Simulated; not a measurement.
# C (Diamond) (111): surface energy and levels

The task, for C (Diamond): cut the (111) surface, relax it and get its surface energy and levels.

Computed with an electronic-structure code (DFT LDA, scalar-relativistic, plane waves, PAW, unless a step's input says otherwise).

4 further runs of the same task are left out: 4 set aside as unsound or not needed.

### 1 The system as given

The structure is cubic, space group Fd-3m (No. 227). The conventional cell has a = 3.532 Å, b = 3.532 Å, c = 3.532 Å, α = 90.00°, β = 90.00°, γ = 90.00°. Around C (site symmetry -43m) lie 4 C at 1.53 Å.

As a file:

```cif
data_structure
_symmetry_space_group_name_H-M 'Fd-3m:1'
_symmetry_Int_Tables_number 227
_cell_length_a 3.5317
_cell_length_b 3.5317
_cell_length_c 3.5317
_cell_angle_alpha 90.000
_cell_angle_beta 90.000
_cell_angle_gamma 90.000
_cell_volume 44.05
loop_
_atom_site_label
_atom_site_type_symbol
_atom_site_symmetry_multiplicity
_atom_site_Wyckoff_symbol
_atom_site_fract_x
_atom_site_fract_y
_atom_site_fract_z
_atom_site_occupancy
C1 C 8 b 0.00000 0.00000 0.50000 1
```

It is the result of an earlier relaxation at this level (volume 5.51 Å³/atom; gap on the mesh: 4.20 eV).

### 2 Band edges and mean potential of the bulk

input.yaml reads:

```yaml
crystal:
  lattice:
    - [0.0, 1.7658688059, 1.7658688059]
    - [1.7658688059, 0.0, 1.7658688059]
    - [1.7658688059, 1.7658688059, 0.0]
  atoms:
    - { symbol: C, position: [0.0, 0.0, 0.0] }
    - { symbol: C, position: [0.25, 0.25, 0.25] }
basis:
  ecutwfc: 420
kpoints:
  mp_grid: { grid: [12, 12, 12] }
  band_path: { path: [VBM, CBM], npoints: 2 }
hamiltonian:
  xc: lda
scf:
  occupations: { method: gaussian, width: 0.02 }
output:
  forces: true
  stress: true
  eigenvalues: true
```

The run is started by

```
> dft run input.yaml --threads 1 --pin off --max-ram 2560MiB --backend cpu --events-out ev --progress --plain --runs-dir out
```

Output, cut to the lines that bear on the results:

```text
[...]
SCF converged after 6 iterations
Free energy (F): -485.985221 eV
[...]
E sigma→0 (E₀):  -485.985221 eV
Fermi energy:    15.701638 eV
[...]
--- Forces (eV/Å), atoms counted from 1 ---
  atom   1  C     -0.00000000    -0.00000000    -0.00000000
  atom   2  C     -0.00000000     0.00000000    -0.00000000
[...]
--- Stress (GPa, compression-positive) ---
       -0.006421       0.000000      -0.000000
        0.000000      -0.006421       0.000000
        0.000000       0.000000      -0.006421
  P = ⅓ Tr σ = -0.0064 GPa (-0.064 kbar)
--- Band table (eV; the first three rows and the last of 72) ---
  k-point 0: bands = ["-8.1261", "13.6029", "13.6029", "13.6029", "19.2265", "19.2265", "19.2265", "27.7761"]
[...]
```

It took 2.5 s on 1 thread of Intel Xeon at 2.70GHz, shared host; peak memory 0.27 GiB.

It gives the reference energy and the valence top over the mean potential, needed to line up the bands later. Its energy with the smearing taken to zero: -242.9926 eV/atom.

### 3 The (111) slab

Miller indices refer to the conventional cell of the relaxed bulk, Fd-3m (No. 227): a = 3.532 Å, b = 3.532 Å, c = 3.532 Å, α = 90.00°, β = 90.00°, γ = 90.00°.

Cut from the relaxed bulk: a (111) slab, 12.7 Å thick as cut, with 15 Å of vacuum; its outer planes are C (top) and C (bottom).

The slab as cut. Layers, bottom to top:

```tsv
plane	atoms per cell	height over the lowest (Å)
1	C	0.00
2	C	0.51
3	C	2.04
4	C	2.55
5	C	4.08
6	C	4.59
7	C	6.12
8	C	6.63
9	C	8.16
10	C	8.67
11	C	10.20
12	C	10.71
13	C	12.23
14	C	12.74
```

### 4 Single point on the unrelaxed (111) slab

The cell repeats along c, and a dipole correction in the vacuum removes the field between the copies.

input.yaml reads:

```yaml
crystal:
  lattice:
    - [2.4973156147, 0.0, 0.0]
    - [-1.2486578074, 2.1627387636, 0.0]
    - [0.0, 0.0, 27.7440603808]
  atoms:
    - { symbol: C, position: [0.0, 0.0, 0.2703281314] }
    - { symbol: C, position: [0.6666666667, 0.3333333333, 0.2887018809] }
    - { symbol: C, position: [0.6666666667, 0.3333333333, 0.3438231293] }
    - { symbol: C, position: [0.3333333333, 0.6666666667, 0.3621968788] }
    - { symbol: C, position: [0.3333333333, 0.6666666667, 0.4173181273] }
    - { symbol: C, position: [0.0, 0.0, 0.4356918768] }
    - { symbol: C, position: [0.0, 0.0, 0.4908131253] }
    - { symbol: C, position: [0.6666666667, 0.3333333333, 0.5091868747] }
    - { symbol: C, position: [0.6666666667, 0.3333333333, 0.5643081232] }
    - { symbol: C, position: [0.3333333333, 0.6666666667, 0.5826818727] }
    - { symbol: C, position: [0.3333333333, 0.6666666667, 0.6378031212] }
    - { symbol: C, position: [0.0, 0.0, 0.6561768707] }
    - { symbol: C, position: [0.0, 0.0, 0.7112981191] }
    - { symbol: C, position: [0.6666666667, 0.3333333333, 0.7296718686] }
basis:
  ecutwfc: 420
kpoints:
  mp_grid: { grid: [12, 12, 1] }
hamiltonian:
  xc: lda
scf:
  occupations: { method: gaussian, width: 0.05 }
output:
  forces: true
  stress: true
  eigenvalues: true
  write_density: true
  write_potential: true
  elf: true
  volumetric_format: npy
efield:
  axis: 3
  dipole_correction: true
```

The run is started by

```
> dft run input.yaml --threads 1 --pin off --max-ram 2560MiB --backend cpu --events-out ev --progress --plain --runs-dir out
```

Output:

```text
Warning: RAYON_NUM_THREADS=1 ignored (pool sized by the plan → 1); use --threads N
Engine: dft, x86_64-unknown-linux-gnu
Pseudopotentials: kind: paw
Pseudopotential: C, paw, valence charge 4, recommended cutoff 420 eV (normal), C.paw
Functional definition: SPW92
  exchange = slater_x
  correlation = pw_c
Crystal: 14 atoms, lattice volume = 149.847 Å³
Basis set: ecut = 420 eV, 2883 PW (Γ)
Bands: 42, of which v1, the nominal top of the filled ones, is band 28 counted from 1 (27 counted from 0)
Symmetry: 6 space group operations
k-points: 19 of 144 (time reversal used)
Non-local potential: C, projectors of the file, l = 0: 2, l = 1: 2, l = 2: 1
PAW form: soft (Blöchl's): semilocal exchange-correlation on the pseudo side does not see the compensation charge
PAW frozen core: C, regenerated for the run's functional, and the local potential with it (the file was generated under x = pbe(κ = 0.804, μ = 0.2195149727645171), c = pbe(β = 0.06672455060314922))
PAW one-centre angular grid: C, 110 points (default); XC on 64 Gauss nodes
Initial density: superposition of atomic densities (neutral atoms: chi_scale 0, normalization atom), corrected by the library's trained network
Initial wavefunctions: pseudopotential atomic-orbital guess
Functional: x = slater, c = lda
SCF iter   1: F=—  HF=-3396.643227 eV  |F-HF|=—  |Δ(HF+E_count)|=         —  Δρ=1.77e-2  dr2=1.37e0  ethr=1.77e-3  p=0.000 e·Å  D=1.85e-13 V/Å  ΔV_dip=-0.00 eV  dr2_dipole=1.49e-5  V_vac-E_F(+/−)=6.65/6.65 eV  ⟨swp⟩=9.9  Hψ=5170  notcnv=0  defer=87
efield: sawtooth ramp at fractional position 0.9500 (placed from the atoms, in the widest stretch of the axis that holds none; the zero of the levels goes with the place), width 0.1000; the density the first Hamiltonian is built on has a dipole p = 0.000 e·Å; the dipole correction subtracts the counter field D = 1.85e-13 V/Å, which shifts the + side's vacuum level by -0.00 eV against the − side's; the planar-averaged density in the ramp window peaks in size at 9.9e-5 e/Å³
preconditioner: auto → LDOS  [insulator: Δε(μ)=0.072 eV  Ē_g=16.405 eV  σ=0.050 eV  W_gap=0.65  n_scr=20 (ndim 8)  ℏωp=22.7 eV  f_vac=0.429  D(μ)=7.92/eV (n_scr^D=80)  ε∞_Penn≈2.9  β→1.0]
SCF iter   2: F=—  HF=-3396.535188 eV  |F-HF|=—  |Δ(HF+E_count)|=   1.08e-1  Δρ=1.05e-2  dr2=5.37e-1  ethr=1.77e-3  p=-0.000 e·Å  D=-5.53e-5 V/Å  ΔV_dip=0.00 eV  dr2_dipole=1.09e-4  V_vac-E_F(+/−)=6.25/6.24 eV  ⟨swp⟩=2.4  Hψ=1037  notcnv=0  defer=137
SCF iter   3: F=—  HF=-3396.496938 eV  |F-HF|=—  |Δ(HF+E_count)|=   3.82e-2  Δρ=7.60e-3  dr2=2.80e-1  ethr=9.58e-4  p=-0.000 e·Å  D=-4.66e-6 V/Å  ΔV_dip=0.00 eV  dr2_dipole=8.02e-6  V_vac-E_F(+/−)=5.86/5.85 eV  ⟨swp⟩=2.3  Hψ=852  notcnv=0  defer=145
SCF iter   4: F=—  HF=-3396.482706 eV  |F-HF|=—  |Δ(HF+E_count)|=   1.42e-2  Δρ=4.25e-3  dr2=8.57e-2  ethr=5.00e-4  p=0.000 e·Å  D=6.33e-6 V/Å  ΔV_dip=-0.00 eV  dr2_dipole=3.66e-5  V_vac-E_F(+/−)=5.53/5.53 eV  ⟨swp⟩=3.0  Hψ=1029  notcnv=0  defer=147
SCF iter   5: F=—  HF=-3396.474248 eV  |F-HF|=—  |Δ(HF+E_count)|=   8.46e-3  Δρ=2.44e-3  dr2=3.77e-2  ethr=1.53e-4  p=0.000 e·Å  D=2.60e-5 V/Å  ΔV_dip=-0.00 eV  dr2_dipole=5.20e-5  V_vac-E_F(+/−)=5.45/5.45 eV  ⟨swp⟩=2.8  Hψ=1292  notcnv=0  defer=146
SCF iter   6: F=—  HF=-3396.469704 eV  |F-HF|=—  |Δ(HF+E_count)|=   4.54e-3  Δρ=1.42e-3  dr2=1.31e-2  ethr=6.73e-5  p=0.000 e·Å  D=3.67e-5 V/Å  ΔV_dip=-0.00 eV  dr2_dipole=3.41e-8  V_vac-E_F(+/−)=5.52/5.52 eV  ⟨swp⟩=2.5  Hψ=941  notcnv=0  defer=142
SCF iter   7: F=—  HF=-3396.469388 eV  |F-HF|=—  |Δ(HF+E_count)|=   3.16e-4  Δρ=7.21e-4  dr2=1.46e-3  ethr=2.34e-5  p=0.000 e·Å  D=4.27e-5 V/Å  ΔV_dip=-0.00 eV  dr2_dipole=5.75e-7  V_vac-E_F(+/−)=5.71/5.71 eV  ⟨swp⟩=2.9  Hψ=1065  notcnv=0  defer=146
SCF iter   8: F=—  HF=-3396.469817 eV  |F-HF|=—  |Δ(HF+E_count)|=   4.29e-4  Δρ=4.27e-4  dr2=3.12e-4  ethr=2.61e-6  p=0.000 e·Å  D=3.75e-5 V/Å  ΔV_dip=-0.00 eV  dr2_dipole=5.41e-6  V_vac-E_F(+/−)=5.82/5.82 eV  ⟨swp⟩=2.9  Hψ=1276  notcnv=0  defer=146
SCF iter   9: F=—  HF=-3396.469880 eV  |F-HF|=—  |Δ(HF+E_count)|=   6.31e-5  Δρ=2.63e-4  dr2=1.17e-4  ethr=5.58e-7  p=0.000 e·Å  D=3.02e-5 V/Å  ΔV_dip=-0.00 eV  dr2_dipole=8.55e-7  V_vac-E_F(+/−)=5.87/5.87 eV  ⟨swp⟩=2.8  Hψ=1225  notcnv=0  defer=144
SCF iter  10: F=—  HF=-3396.469877 eV  |F-HF|=—  |Δ(HF+E_count)|=   2.68e-6  Δρ=1.71e-4  dr2=3.90e-5  ethr=2.08e-7  p=0.000 e·Å  D=2.30e-5 V/Å  ΔV_dip=-0.00 eV  dr2_dipole=8.38e-8  V_vac-E_F(+/−)=5.88/5.88 eV  ⟨swp⟩=2.1  Hψ=1129  notcnv=0  defer=143
SCF iter  11: F=—  HF=-3396.469881 eV  |F-HF|=—  |Δ(HF+E_count)|=   3.34e-6  Δρ=8.21e-5  dr2=1.00e-5  ethr=6.97e-8  p=0.000 e·Å  D=1.96e-5 V/Å  ΔV_dip=-0.00 eV  dr2_dipole=5.16e-7  V_vac-E_F(+/−)=5.88/5.88 eV  ⟨swp⟩=2.4  Hψ=1302  notcnv=0  defer=140
SCF iter  12: F=—  HF=-3396.469881 eV  |F-HF|=—  |Δ(HF+E_count)|=   4.32e-7  Δρ=4.75e-5  dr2=3.57e-6  ethr=1.79e-8  p=0.000 e·Å  D=1.58e-5 V/Å  ΔV_dip=-0.00 eV  dr2_dipole=4.76e-8  V_vac-E_F(+/−)=5.88/5.88 eV  ⟨swp⟩=2.3  Hψ=1201  notcnv=0  defer=140
SCF iter  13: F=—  HF=-3396.469882 eV  |F-HF|=—  |Δ(HF+E_count)|=   8.36e-7  Δρ=2.73e-5  dr2=1.79e-6  ethr=6.38e-9  p=0.000 e·Å  D=1.26e-5 V/Å  ΔV_dip=-0.00 eV  dr2_dipole=6.66e-8  V_vac-E_F(+/−)=5.88/5.88 eV  ⟨swp⟩=2.4  Hψ=1177  notcnv=0  defer=140
SCF iter  14: F=—  HF=-3396.469882 eV  |F-HF|=—  |Δ(HF+E_count)|=   9.13e-8  Δρ=1.47e-5  dr2=5.60e-7  ethr=3.20e-9  p=0.000 e·Å  D=1.03e-5 V/Å  ΔV_dip=-0.00 eV  dr2_dipole=8.29e-9  V_vac-E_F(+/−)=5.88/5.88 eV  ⟨swp⟩=2.6  Hψ=1306  notcnv=0  defer=140
SCF iter  15: F=—  HF=-3396.469882 eV  |F-HF|=—  |Δ(HF+E_count)|=   6.38e-8  Δρ=8.79e-6  dr2=1.62e-7  ethr=1.00e-9  p=0.000 e·Å  D=8.21e-6 V/Å  ΔV_dip=-0.00 eV  dr2_dipole=1.44e-8  V_vac-E_F(+/−)=5.88/5.88 eV  ⟨swp⟩=2.6  Hψ=1146  notcnv=0  defer=140
SCF iter  16: F=-3396.469882 eV  HF=-3396.469882 eV  |F-HF|=5.13e-9  |Δ(HF+E_count)|=   2.62e-8  Δρ=4.30e-6  dr2=3.75e-8  ethr=1.79e-10  p=0.000 e·Å  D=6.78e-6 V/Å  ΔV_dip=-0.00 eV  dr2_dipole=6.25e-9  V_vac-E_F(+/−)=5.88/5.88 eV  ⟨swp⟩=27.7  Hψ=8735  notcnv=0
SCF 1 converged in 16 iterations: F = -3396.469882 eV  dr2 = 3.75e-8
WARN: The output density's exchange-correlation potential varies sharply where the density is thin. Do not read a vacuum level from v_tot or v_xc, or from such a field of the output density. On a cell that repeats whose density bears no net charge and no dipole along the vacuum's axis use v_es (v_loc + v_h of the components); under efield.dipole_correction with no amplitude use v_es + v_field, which holds any external_charges[].barrier, or the levels of the report's work_function block, which leave it out; under a non-zero efield.amplitude the vacuum is tilted and has no level; on a cell that repeats and bears such a dipole with no correction it is tilted too, and efield.dipole_correction with no amplitude gives each side of its ramp a level where efield: is served; in a cell that repeats whose density bears a net charge (total_charge, or a fill off its count) it is curved and has none; of a slab under crystal.periodic whose density bears no net charge use v_es, which has a level on each side, short of where the two are joined; of another it falls or rises all the way out and has none; of a slab beside external_charges read slab_vacuum_level instead, which it has where they leave it neutral. The grid or the basis barely resolves most such structure, and the values can differ between equally converged runs; as a rule a tighter scf.convergence.dr2_threshold does not remove it. Where the density itself ripples (under the LDA too) a higher basis.ecutwfc lessens it. The files hold the spikes' plane waves up to the density's cutoff. Files: v_tot_of_output_density and the like, and their columns of v_z.tsv (output.write_potential); v_xc_of_output_density and the like, and their columns of v_comp_z.tsv (output.write_potential_components). Measured: with its Gaussian average of σ = 0.25 Å subtracted twice, the exchange-correlation potential is over 0.1 eV at 126 of the grid points where the equally averaged density (valence and model cores) is under 1e-3 e/Å³, and 0.203 eV at the most among them, at an averaged density of 4.7e-5 e/Å³. The input density's (outcome.potential() and, of a run that writes arrays, v_tot and v_xc) is over 0.1 eV, so measured, at 140 points of its own thin density, 0.208 eV at the most. See output.write_potential in the manual, Limitations
SCF converged after 16 iterations
Free energy (F): -3396.469882 eV
Harris-Foulkes:  -3396.469882 eV  (|F-HF|=5.13e-9)
Internal energy: -3396.442540 eV  (E = F + TS)
E sigma→0 (E₀):  -3396.456211 eV
Entropy (-TS):   -0.027342 eV (-1.953 meV/atom)
Fermi energy:    4.537628 eV
Dipole field:    D = -0.000116 V/Å  (p = -0.000096 e·Å, saw-weighted, corrected)
Work function:   Φ+ = 5.8816 eV   Φ− = 5.8782 eV
Levels:          The Fermi level and band energies are counted from a zero that moves with the ramp; work functions are not
--- Per-component energies (eV) ---
  E_band       = -284.640100
  E_kinetic    = 1292.847434
  E_local      = -58560.769365  (includes V_loc(G=0)·N_el)
  E_nonlocal   = 390.701227
  E_hartree    = 28769.292724
  E_xc         = -675.554763
  E_vxc        = -840.751402  (∫ρ·V_xc dr)
  E_paw        = -1284.542014  (= ΣΔE_a)
  E_vpaw       = -105.233047  (= ΣTr[D̂ρ^β])
  E_aug_tail   = 0.000121  (compensation charges beyond the density's cutoff)
  E_efield     = 0.000000  (sawtooth field / dipole correction)
  E_vefield    = 0.000000  (∫n·V_field dr)
  E_ewald      = 26670.702440
  E_core_change = 0.879655  (= ΣΔE_core)
  E_smearing   = -0.027342  (= −TS)
  E_closure    = -0.000000  (closes the sum)
  Σ components = -3396.469882   (vs F -3396.469882, Δ=0.00e0)
--- Forces (eV/Å), atoms counted from 1 ---
  atom   1  C      0.00000000    -0.00000000     4.18983692
  atom   2  C     -0.00000000     0.00000000    -4.77914940
  atom   3  C     -0.00000000    -0.00000000     0.85880390
  atom   4  C     -0.00000000    -0.00000000    -0.39183269
  atom   5  C      0.00000000     0.00000000     0.17714625
  atom   6  C     -0.00000000    -0.00000000    -0.08903545
  atom   7  C      0.00000000     0.00000000     0.06828812
  atom   8  C     -0.00000000    -0.00000000    -0.06816854
  atom   9  C      0.00000000     0.00000000     0.08894677
  atom  10  C     -0.00000000    -0.00000000    -0.17720381
  atom  11  C      0.00000000     0.00000000     0.39189758
  atom  12  C      0.00000000     0.00000000    -0.85891886
  atom  13  C      0.00000000     0.00000000     4.77935637
  atom  14  C      0.00000000     0.00000000    -4.18987376
  max |Σ_I F_I| component: 9.34e-5 eV/Å
--- Stress (GPa, compression-positive) ---
       -0.841984       0.000000       0.000000
        0.000000      -0.841984      -0.000000
        0.000000      -0.000000      -2.509688
  P = ⅓ Tr σ = -1.3979 GPa (-13.979 kbar)
--- Band table (eV; the first three rows and the last of 19) ---
  k-point 0: bands = ["-18.2286", "-17.6389", "-16.8368", "-15.8374", "-14.6414", "-13.2578", "-12.3326", "-9.2117", "-7.2637", "-5.1308", "-2.8663", "-0.5470", "0.5585", "0.5585", "0.9800", "0.9800", "1.5212", "1.5212", "1.6801", "2.1482", "2.1482", "2.7998", "2.7998", "3.7277", "3.7277", "3.8041", "3.8041", "4.4094", "4.7355", "9.2960", "9.2960", "9.6085", "10.0008", "10.1592", "10.1592", "10.3145", "10.8255", "11.0053", "11.0053", "11.3355", "11.5892", "11.5892"]
  k-point 1: bands = ["-18.0547", "-17.4657", "-16.6648", "-15.6672", "-14.4739", "-13.0940", "-12.1774", "-9.0559", "-7.1202", "-5.0056", "-2.7711", "-0.5112", "-0.3025", "0.1512", "0.1561", "0.6073", "0.7161", "1.1857", "1.3411", "1.6454", "1.8497", "2.0503", "2.5314", "2.9202", "3.0406", "3.4473", "3.5273", "4.5467", "4.7558", "9.1801", "9.6527", "10.0509", "10.0740", "10.2790", "10.5222", "10.5501", "10.9624", "11.1876", "11.3846", "11.3974", "11.7010", "11.8501"]
  k-point 2: bands = ["-17.5348", "-16.9480", "-16.1509", "-15.1589", "-13.9739", "-12.6055", "-11.7142", "-8.6009", "-6.7070", "-4.6594", "-2.5892", "-2.2759", "-1.8170", "-1.2393", "-0.7177", "-0.5433", "-0.3307", "-0.2291", "0.2431", "0.3994", "1.0581", "1.1182", "1.3522", "1.6992", "1.8513", "2.7551", "2.8456", "4.5746", "4.6452", "8.7205", "9.6964", "10.4386", "10.5236", "10.8192", "10.9190", "11.2345", "11.3670", "11.4565", "11.7108", "12.0119", "12.4131", "12.4668"]
  k-point 18: bands = ["-10.7289", "-10.7289", "-10.6322", "-10.5336", "-10.0114", "-10.0112", "-8.3276", "-8.3276", "-8.2292", "-7.7077", "-7.4926", "-7.4926", "-6.9271", "-6.9270", "-5.7352", "-5.4320", "-5.4320", "-4.6163", "-4.6163", "-4.3762", "-3.9683", "-2.1949", "-2.1949", "-2.0569", "-1.5497", "-1.3186", "-1.3186", "4.5140", "4.5141", "10.2874", "10.4033", "10.4033", "11.8582", "12.0059", "12.0060", "12.7384", "14.3868", "14.3868", "14.9277", "15.8253", "15.8253", "16.0506"]
```

Wall time 33 s (1 thread of Intel Xeon at 2.70GHz, shared host); peak memory 0.39 GiB.

This gives work function 5.88 eV.

Plane-averaged electrostatic potential energy of an electron across the slab, counted from the Fermi level:

(z (Å), V (eV)): (1.73, 5.88), (2.31, 5.88), (2.60, 5.88), (3.18, 5.88), (3.76, 5.88), (4.34, 5.88), (4.62, 5.87), (5.20, 5.85), (5.78, 5.71), (6.07, 5.46), (6.65, 3.22), (7.23, -9.90), (7.80, -20.93), (8.09, -16.45), (8.67, -2.46), (9.25, -11.52), (9.54, -19.25), (10.12, -17.88), (10.69, -3.34), (11.27, -11.42), (11.56, -19.19), (12.14, -18.48), (12.72, -3.66), (13.01, -3.88), (13.58, -18.89), (14.16, -18.89), (14.74, -3.88), (15.03, -3.66), (15.61, -18.48), (16.18, -19.19), (16.47, -11.41), (17.05, -3.33), (17.63, -17.88), (18.21, -19.25), (18.50, -11.52), (19.07, -2.46), (19.65, -16.45), (19.94, -20.93), (20.52, -9.89), (21.10, 3.22), (21.68, 5.46), (21.96, 5.71), (22.54, 5.85), (23.12, 5.88), (23.41, 5.88), (23.99, 5.88), (24.57, 5.88), (25.14, 5.88), (25.43, 5.88), (26.01, 5.88)

Density in a lattice plane of the grid's cell (edges 2.50 and 27.74 Å, at 0.000 of the third edge), which holds C.

Values in e/Å³, 12 rows by 6 columns:
```
0.00 0.00 0.00 0.00 0.00 0.00
0.00 0.00 0.00 0.00 0.00 0.00
0.21 0.23 0.30 0.34 0.30 0.23
1.88 1.34 0.56 0.33 0.56 1.34
0.14 0.28 0.82 1.32 0.82 0.28
1.71 1.59 0.96 0.74 0.96 1.59
1.17 1.07 0.82 0.74 0.82 1.07
0.11 0.21 0.54 0.83 0.54 0.21
1.14 0.76 0.30 0.17 0.30 0.76
0.00 0.00 0.00 0.00 0.00 0.00
0.00 0.00 0.00 0.00 0.00 0.00
0.00 0.00 0.00 0.00 0.00 0.00
```
Columns run along the first of these edges and rows up along the second, over one cell in 6 and 12 even steps from the bottom left corner. Atoms in the plane (fractional): C at (1.00, 0.27), C at (1.00, 0.44), C at (1.00, 0.49), C at (1.00, 0.66), C at (1.00, 0.71).

ELF in the same plane.

Ten even steps from '0' (0.00) to '9' (0.93):
```
000000
000000
000000
000000
235653
365256
068686
003530
014641
178687
664146
223432
028982
455555
885158
410001
000000
000000
000000
000000
```
Columns run along the first of these edges and rows up along the second, over one cell in 6 and 20 even steps from the bottom left corner. Atoms in the plane (fractional): C at (1.00, 0.27), C at (1.00, 0.44), C at (1.00, 0.49), C at (1.00, 0.66), C at (1.00, 0.71).

Both are smooth fields of the valence electrons: close to the nuclei they are not physical.

The highest ELF values outside the cores: 0.94 on the C–C line, 0.7 Å from C; 0.89 beside C, off the lines to its neighbours, 0.9 Å from C.

[end of part 1 of 4]
